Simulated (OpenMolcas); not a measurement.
# Pd³⁺ among point charges: CASSCF and CASPT2 levels and susceptibility

How does a field of 6 point charges split the states of Pd³⁺, and what χT follows?

Program: OpenMolcas 26.06. Level of theory: state-averaged CASSCF and CASPT2, spin-orbit coupling by RASSI with atomic mean-field integrals. These are calculated values, not measurements, unless marked.

## (1) The atom as given

```
Species                           : Pd³⁺ (palladium, Z = 46, 43 electrons)
Basis                             : ANO-RCC-VDZP [6s5p3d1f], 43 functions
Scalar Hamiltonian                : DKH2, point nucleus
Inactive shells                   : 1s 2s 2p 3s 3p 3d 4s 4p
Active space                      : 7 electrons in 5 orbitals (4d)
Some configurations of this space : 4d⁷
Orbitals                          : optimised for each spin and parity, averaged over all roots
```

Outer shells as boxes (Hund's rule):

4d7
```
4d [↑↓][↑↓][↑ ][↑ ][↑ ]
```

The ion sits among 6 point charges of -0.85 e arranged as an octahedron (Oh), 2.01 Å from the ion.

The work runs as a chain of OpenMolcas steps in one folder; each step below is one input file. Labels, J, g values, rates, χT and fits are worked out afterwards by a script from the matrices that RASSI stores. The input lists half of the charges; inversion (Group=XYZ) makes the rest.

## (2) One- and two-electron integrals

a.inp

```
&GATEWAY
Coord
1

Pd 0.0 0.0 0.0
Basis=ANO-RCC-VDZP
Group=XYZ
NoMove
AngMom=0.0 0.0 0.0
AMFI
XField
3 Angstrom 0
2.010000 0.000000 0.000000 -0.850000
0.000000 2.010000 0.000000 -0.850000
0.000000 0.000000 2.010000 -0.850000
&SEWARD
```

On the command line:

```sh
$ OMP_NUM_THREADS=1 MOLCAS_MEM=1689 MOLCAS_PROJECT=a pymolcas a.inp > a.log
```

The program printed:

```text
Basis set label: PD.ANO-RCC...6S5P3D1F.

      Electronic valence basis set:
      ------------------
      Associated Effective Charge  46.000000 au
      Associated Actual Charge     46.000000 au
      Nuclear Model: Point charge

      Shell  nPrim  nBasis  Cartesian Spherical Contaminant
         s      21       6        X
         p      18       5        X
         d      13       3                 X
         f       6       1                 X
                  Relativistic Douglas-Kroll-Hess integrals:
                    - DKH order of Hamiltonian: 2
                    - DKH order of Properties : 0
                  Atomic mean-field integrals
```

## (3) CASSCF: quartets of even parity, 10 roots

a.inp

```
&RASSCF
FileOrb=start.orb
Symmetry=1
Spin=4
nActEl=7 0 0
Inactive=9 9
Ras2=5 0
CIRoot=10 10 1
SDav=10
CIMx=300
Iter=120 100
PrWF=0.3
OrbListing=Nothing
MaxOrb=0
>>> COPY $Project.JobIph JOB001
```

start.orb holds the contracted functions of the basis, ordered by shell, or the orbitals of the step before.

The program printed, shortened:

```text
[...]
      Number of active orbitals                  5
[...]
      Spin quantum number                      1.5
[...]
      Active orbitals                            5   0
[...]
      Number of CSFs                            10
      Number of root(s) required                10
[...]
      Convergence after  8 iterations
[...]
      Natural orbitals and occupation numbers for root  1
      sym 1:   1.989110   1.989110   1.010890   1.000000   1.010890
      Natural orbitals and occupation numbers for root  2
      sym 1:   1.947582   1.052418   1.052418   1.000000   1.947582
      Natural orbitals and occupation numbers for root  3
      sym 1:   1.029251   1.000000   1.970749   1.970749   1.029251
::    RASSCF root number  1 Total energy:  -5043.89741987
::    RASSCF root number  2 Total energy:  -5043.89741987
::    RASSCF root number  3 Total energy:  -5043.89741987
[...]
::    RASSCF root number  7 Total energy:  -5043.86921054
::    RASSCF root number  8 Total energy:  -5043.81949986
::    RASSCF root number  9 Total energy:  -5043.81949986
::    RASSCF root number 10 Total energy:  -5043.81949986
```

## (4) CASSCF: doublets of even parity, 40 roots

a.inp

```
&RASSCF
FileOrb=start.orb
Symmetry=1
Spin=2
nActEl=7 0 0
Inactive=9 9
Ras2=5 0
CIRoot=40 40 1
SDav=40
CIMx=300
Iter=120 100
PrWF=0.3
OrbListing=Nothing
MaxOrb=0
>>> COPY $Project.JobIph JOB002
```

The program printed, shortened:

```text
[...]
      Number of active orbitals                  5
[...]
      Spin quantum number                      0.5
[...]
      Active orbitals                            5   0
[...]
      Number of CSFs                            40
      Number of root(s) required                40
[...]
      Convergence after  7 iterations
[...]
      Natural orbitals and occupation numbers for root  1
      sym 1:   1.837827   0.350283   1.071817   1.892865   1.847208
      Natural orbitals and occupation numbers for root  2
      sym 1:   1.880773   0.350283   1.071817   1.825735   1.871392
      Natural orbitals and occupation numbers for root  3
      sym 1:   1.437586   0.913079   1.673809   1.340176   1.635350
::    RASSCF root number  1 Total energy:  -5043.82752657
::    RASSCF root number  2 Total energy:  -5043.82752657
::    RASSCF root number  3 Total energy:  -5043.81955572
[...]
::    RASSCF root number 27 Total energy:  -5043.77882029
::    RASSCF root number 28 Total energy:  -5043.77882029
::    RASSCF root number 29 Total energy:  -5043.72559640
::    RASSCF root number 30 Total energy:  -5043.72559640
```

## (5) State interaction with spin-orbit coupling

a.inp

```
&RASSI
NrOfJobIphs=2 10 40
1 2 3 4 5 6 7 8 9 10
1 2 3 4 5 6 7 8 9 10 11 12 13 14 15 16 17 18 19 20 21 22 23 24 25 26 27
28 29 30 31 32 33 34 35 36 37 38 39 40
IphNames
JOB001
JOB002
EJob
SpinOrbit
DIPRint=1.0
SOCoupling=1000.0
Subsets=2
Property=9
'ANGMOM' 1 'ANGMOM' 2 'ANGMOM' 3 'MLTPL  1' 1 'MLTPL  1' 2 'MLTPL  1' 3
'AMFI' 1 'AMFI' 2 'AMFI' 3
SOProperty=3
'ANGMOM' 1 'ANGMOM' 2 'ANGMOM' 3
```

The program printed:

```text
SPIN-FREE ENERGIES:
  (Shifted by EMIN (a.u.) =      -5043.8974198675)

 SF State       Relative EMIN(au)   Rel lowest level(eV)    D:o, cm**(-1)      L_eff

     1             0.0000000000        0.0000000000              0.0000         3.0
     2             0.0000000000        0.0000000000              0.0000         3.0
     3             0.0000000000        0.0000000000              0.0000         3.0
     4             0.0127756716        0.3476437348           2803.9358         3.0
     5             0.0127756716        0.3476437348           2803.9358         3.0
     6             0.0127756716        0.3476437348           2803.9358         3.0
     7             0.0282093252        0.7676148435           6191.2312         3.0
    11             0.0698933002        1.9018935871          15339.8063         4.0
    12             0.0698933002        1.9018935871          15339.8063         4.0
    13             0.0778641453        2.1187913327          17089.2046         4.0
    14             0.0778641453        2.1187913327          17089.2046         4.0
    15             0.0778641453        2.1187913327          17089.2046         4.0
    10             0.0779200032        2.1203113041          17101.4640         1.0
     8             0.0779200032        2.1203113041          17101.4640         1.0
     9             0.0779200032        2.1203113041          17101.4640         1.0
    16             0.0779850504        2.1220813284          17115.7402         4.2
    17             0.0779850504        2.1220813284          17115.7402         4.2
    18             0.0779850504        2.1220813284          17115.7402         4.2
    19             0.0845029144        2.2994414437          18546.2460         4.0
    20             0.0985606843        2.6819728489          21631.5699         2.8
    21             0.0985606843        2.6819728489          21631.5699         2.8
    22             0.0985606843        2.6819728489          21631.5699         2.8
    23             0.1032174460        2.8086897916          22653.6109         4.9
    24             0.1032174460        2.8086897916          22653.6109         4.9
    25             0.1032174460        2.8086897916          22653.6109         4.9
    26             0.1039794074        2.8294238163          22820.8421         4.6
    27             0.1039794074        2.8294238163          22820.8421         4.6
    28             0.1039794074        2.8294238163          22820.8421         4.6
    29             0.1083241521        2.9476503419          23774.4033         4.8
    30             0.1083241521        2.9476503419          23774.4033         4.8
    31             0.1157980171        3.1510245693          25414.7271         4.1
    32             0.1157980171        3.1510245693          25414.7271         4.1
    33             0.1157980171        3.1510245693          25414.7271         4.1
    34             0.1170185301        3.1842364196          25682.5987         2.4
    35             0.1170185301        3.1842364196          25682.5987         2.4
    36             0.1185995783        3.2272589336          26029.5987         2.8
    37             0.1185995783        3.2272589336          26029.5987         2.8
    38             0.1185995783        3.2272589336          26029.5987         2.8
    39             0.1718234664        4.6755547090          37710.8919         3.0
    40             0.1718234664        4.6755547090          37710.8919         3.0
Eigenvalues of complex Hamiltonian:
   -----------------------------------
  (Shifted by EMIN (a.u.) =      -5043.8974198675)

 SO State       Relative EMIN(au)   Rel lowest level(eV)    D:o, cm**(-1)     J-value

     1            -0.0125400453        0.0000000000              0.0000         3.6
     2            -0.0125400453        0.0000000000              0.0000         3.6
     3            -0.0096371756        0.0789911098            637.1063         3.5
     4            -0.0096371756        0.0789911098            637.1063         3.3
     5            -0.0096371756        0.0789911098            637.1063         3.7
     6            -0.0096371756        0.0789911098            637.1063         3.6
     7            -0.0040198765        0.2318456045           1869.9609         3.6
     8            -0.0040198765        0.2318456045           1869.9609         3.1
     9            -0.0040198765        0.2318456045           1869.9609         3.5
    10            -0.0040198765        0.2318456045           1869.9609         3.0
    11             0.0035036998        0.4365725451           3521.1950         2.5
    12             0.0035036998        0.4365725451           3521.1950         2.5
    13             0.0103439230        0.6227045003           5022.4505         3.0
    14             0.0103439230        0.6227045003           5022.4505         2.5
    15             0.0103439230        0.6227045003           5022.4505         2.7
    16             0.0103439230        0.6227045003           5022.4505         3.1
    17             0.0110226884        0.6411746498           5171.4223         2.8
    18             0.0110226884        0.6411746498           5171.4223         2.8
    19             0.0164725580        0.7894731550           6367.5304         2.2
    20             0.0164725580        0.7894731550           6367.5304         2.2
    21             0.0167680906        0.7975150065           6432.3923         2.1
    22             0.0167680906        0.7975150065           6432.3923         2.2
    23             0.0167680906        0.7975150065           6432.3923         1.7
    24             0.0167680906        0.7975150065           6432.3923         1.5
    25             0.0319846012        1.2115773540           9772.0304         2.1
    26             0.0319846012        1.2115773540           9772.0304         1.7
    27             0.0319846012        1.2115773540           9772.0304         1.7
    28             0.0319846012        1.2115773540           9772.0304         2.1
    29             0.0647448143        2.1030281656          16962.0661         3.4
    30             0.0647448143        2.1030281655          16962.0661         3.4
    31             0.0647448143        2.1030281655          16962.0661         3.4
    32             0.0647448143        2.1030281656          16962.0661         3.4
    33             0.0702178898        2.2519581390          18163.2673         2.5
    34             0.0702178898        2.2519581390          18163.2673         2.5
    35             0.0702178898        2.2519581390          18163.2673         2.1
    36             0.0702178898        2.2519581390          18163.2673         2.1
    37             0.0714655005        2.2859073559          18437.0862         2.5
    38             0.0714655005        2.2859073559          18437.0862         2.5
    39             0.0714655005        2.2859073559          18437.0862         3.4
    40             0.0714655005        2.2859073559          18437.0862         3.4
    41             0.0720636283        2.3021832408          18568.3601         2.0
Weights of the five most important spin-orbit-free states for each spin-orbit state.

 SO State  Total energy (au)           Spin-free states, spin, and weights
 -------------------------------------------------------------------------------------------------------
    1        -0.012540       1 1.5  0.3120    3 1.5  0.3120    2 1.5  0.3120    5 1.5  0.0150    6 1.5  0.0150
    2        -0.012540       1 1.5  0.3120    2 1.5  0.3120    3 1.5  0.3120    5 1.5  0.0150    6 1.5  0.0150
    3        -0.009637       3 1.5  0.4455    2 1.5  0.3082    5 1.5  0.0691    4 1.5  0.0660    6 1.5  0.0632
    4        -0.009637       3 1.5  0.4226    2 1.5  0.3047    5 1.5  0.0741    6 1.5  0.0694    4 1.5  0.0549
    5        -0.009637       1 1.5  0.4833    2 1.5  0.2239    4 1.5  0.0749    3 1.5  0.0718    6 1.5  0.0641
    6        -0.009637       1 1.5  0.4784    2 1.5  0.2019    3 1.5  0.0987    4 1.5  0.0687    6 1.5  0.0677
    7        -0.004020       3 1.5  0.2051    2 1.5  0.2016    1 1.5  0.1975    4 1.5  0.1183    5 1.5  0.1086
    8        -0.004020       1 1.5  0.2071    3 1.5  0.2046    2 1.5  0.1924    6 1.5  0.1312    5 1.5  0.1074
    9        -0.004020       2 1.5  0.2100    3 1.5  0.1983    1 1.5  0.1958    5 1.5  0.1286    4 1.5  0.1207
   10        -0.004020       1 1.5  0.2051    2 1.5  0.2015    3 1.5  0.1975    6 1.5  0.1216    4 1.5  0.1113
   11         0.003504       3 1.5  0.2938    2 1.5  0.2938    1 1.5  0.2938    4 1.5  0.0373    6 1.5  0.0373
   12         0.003504       3 1.5  0.2938    2 1.5  0.2938    1 1.5  0.2938    6 1.5  0.0373    5 1.5  0.0373
```

These steps: 9.2 s of run time, 1 thread of Arm Neoverse V2, shared host.

Spin-free states, with their symmetry labels:

| state | degeneracy | E (cm-1) | free-ion L (%) |
| --- | --- | --- | --- |
| 4T1 | 3 | 0 | F (99) |
| 4T2 | 3 | 2804 | F (100) |
| 4A2 | 1 | 6191 | F (100) |
| 2E | 2 | 15340 | G (71) |
| 2T2 | 3 | 17089 | G (94) |
| 4T1 | 3 | 17101 | P (99) |
| 2T1 | 3 | 17116 | G (83) |
| 2A1 | 1 | 18546 | G (100) |
| 2T1 | 3 | 21632 | P (68) |
| 2T1 | 3 | 22654 | H (89) |
| 2T2 | 3 | 22821 | H (80) |
| 2E | 2 | 23774 | H (81) |
| 2T1 | 3 | 25415 | H (64) |
| 2E | 2 | 25683 | D (85) |
| 2T2 | 3 | 26030 | D (80) |
| 2T2 | 3 | 37711 | F (99) |
| 2T1 | 3 | 37734 | F (98) |
| 2A2 | 1 | 38325 | F (100) |
| 2E | 2 | 58657 | D (100) |
| 2T2 | 3 | 58724 | D (99) |

With spin-orbit coupling:

| E (cm-1) | Degeneracy | Label | 2S+1 | g |
| --- | --- | --- | --- | --- |
| 0.0 | 2 | Γ6 | 4 | 4.94 4.94 4.94 |
| 637.1 | 4 | Γ8 | 4 |  |
| 1870 | 4 | Γ8 | 4 |  |
| 3521 | 2 | Γ7 | 4 | 0.85 0.85 0.85 |
| 5022 | 4 | Γ8 | 4 |  |
| 5171 | 2 | Γ6 | 4 | 2.96 2.96 2.96 |
| 6368 | 2 | Γ7 | 4 | 1.12 1.12 1.12 |
| 6432 | 4 | Γ8 | 4 |  |
| 9772 | 4 | Γ8 | 4 |  |
| 16962 | 4 | Γ8 | 2 |  |
| 18163 | 4 | Γ8 | 2 |  |
| 18437 | 4 | Γ8 | 2 |  |
| 18568 | 2 | Γ7 | 4 | 2.59 2.59 2.59 |
| 18767 | 4 | Γ8 | 4 |  |
| 19645 | 2 | Γ6 | 2 | 3.05 3.05 3.05 |
| 20517 | 2 | Γ6 | 4 | 2.51 2.51 2.51 |
| 20719 | 4 | Γ8 | 2 |  |
| 21102 | 2 | Γ7 | 2 | 2.05 2.05 2.05 |
| 21458 | 2 | Γ6 | 2 | 1.65 1.65 1.65 |
| 24113 | 4 | Γ8 | 2 |  |
| 24769 | 2 | Γ6 | 2 | 3.37 3.37 3.37 |
| 24784 | 4 | Γ8 | 2 |  |
| 24863 | 2 | Γ7 | 2 | 3.24 3.24 3.24 |
| 26343 | 4 | Γ8 | 2 |  |

Principal g values are given for doublets only; a zero marks a field direction without first-order Zeeman splitting.

Powder χT (cm³ K/mol): 2.30 at 2 K, 2.32 at 5 K, 2.36 at 10 K, 2.42 at 20 K, 2.62 at 50 K, 2.95 at 100 K, 3.27 at 150 K, 3.57 at 200 K, 3.83 at 250 K, 4.04 at 300 K.

A ligand-field fit to the states below 45000 cm-1 gives 10Dq = 3206 cm-1, B = 988 cm-1 and C = 3966 cm-1 (C/B = 4.01), with a deviation of 72 cm-1.

(Continued in part 2 of 2.)
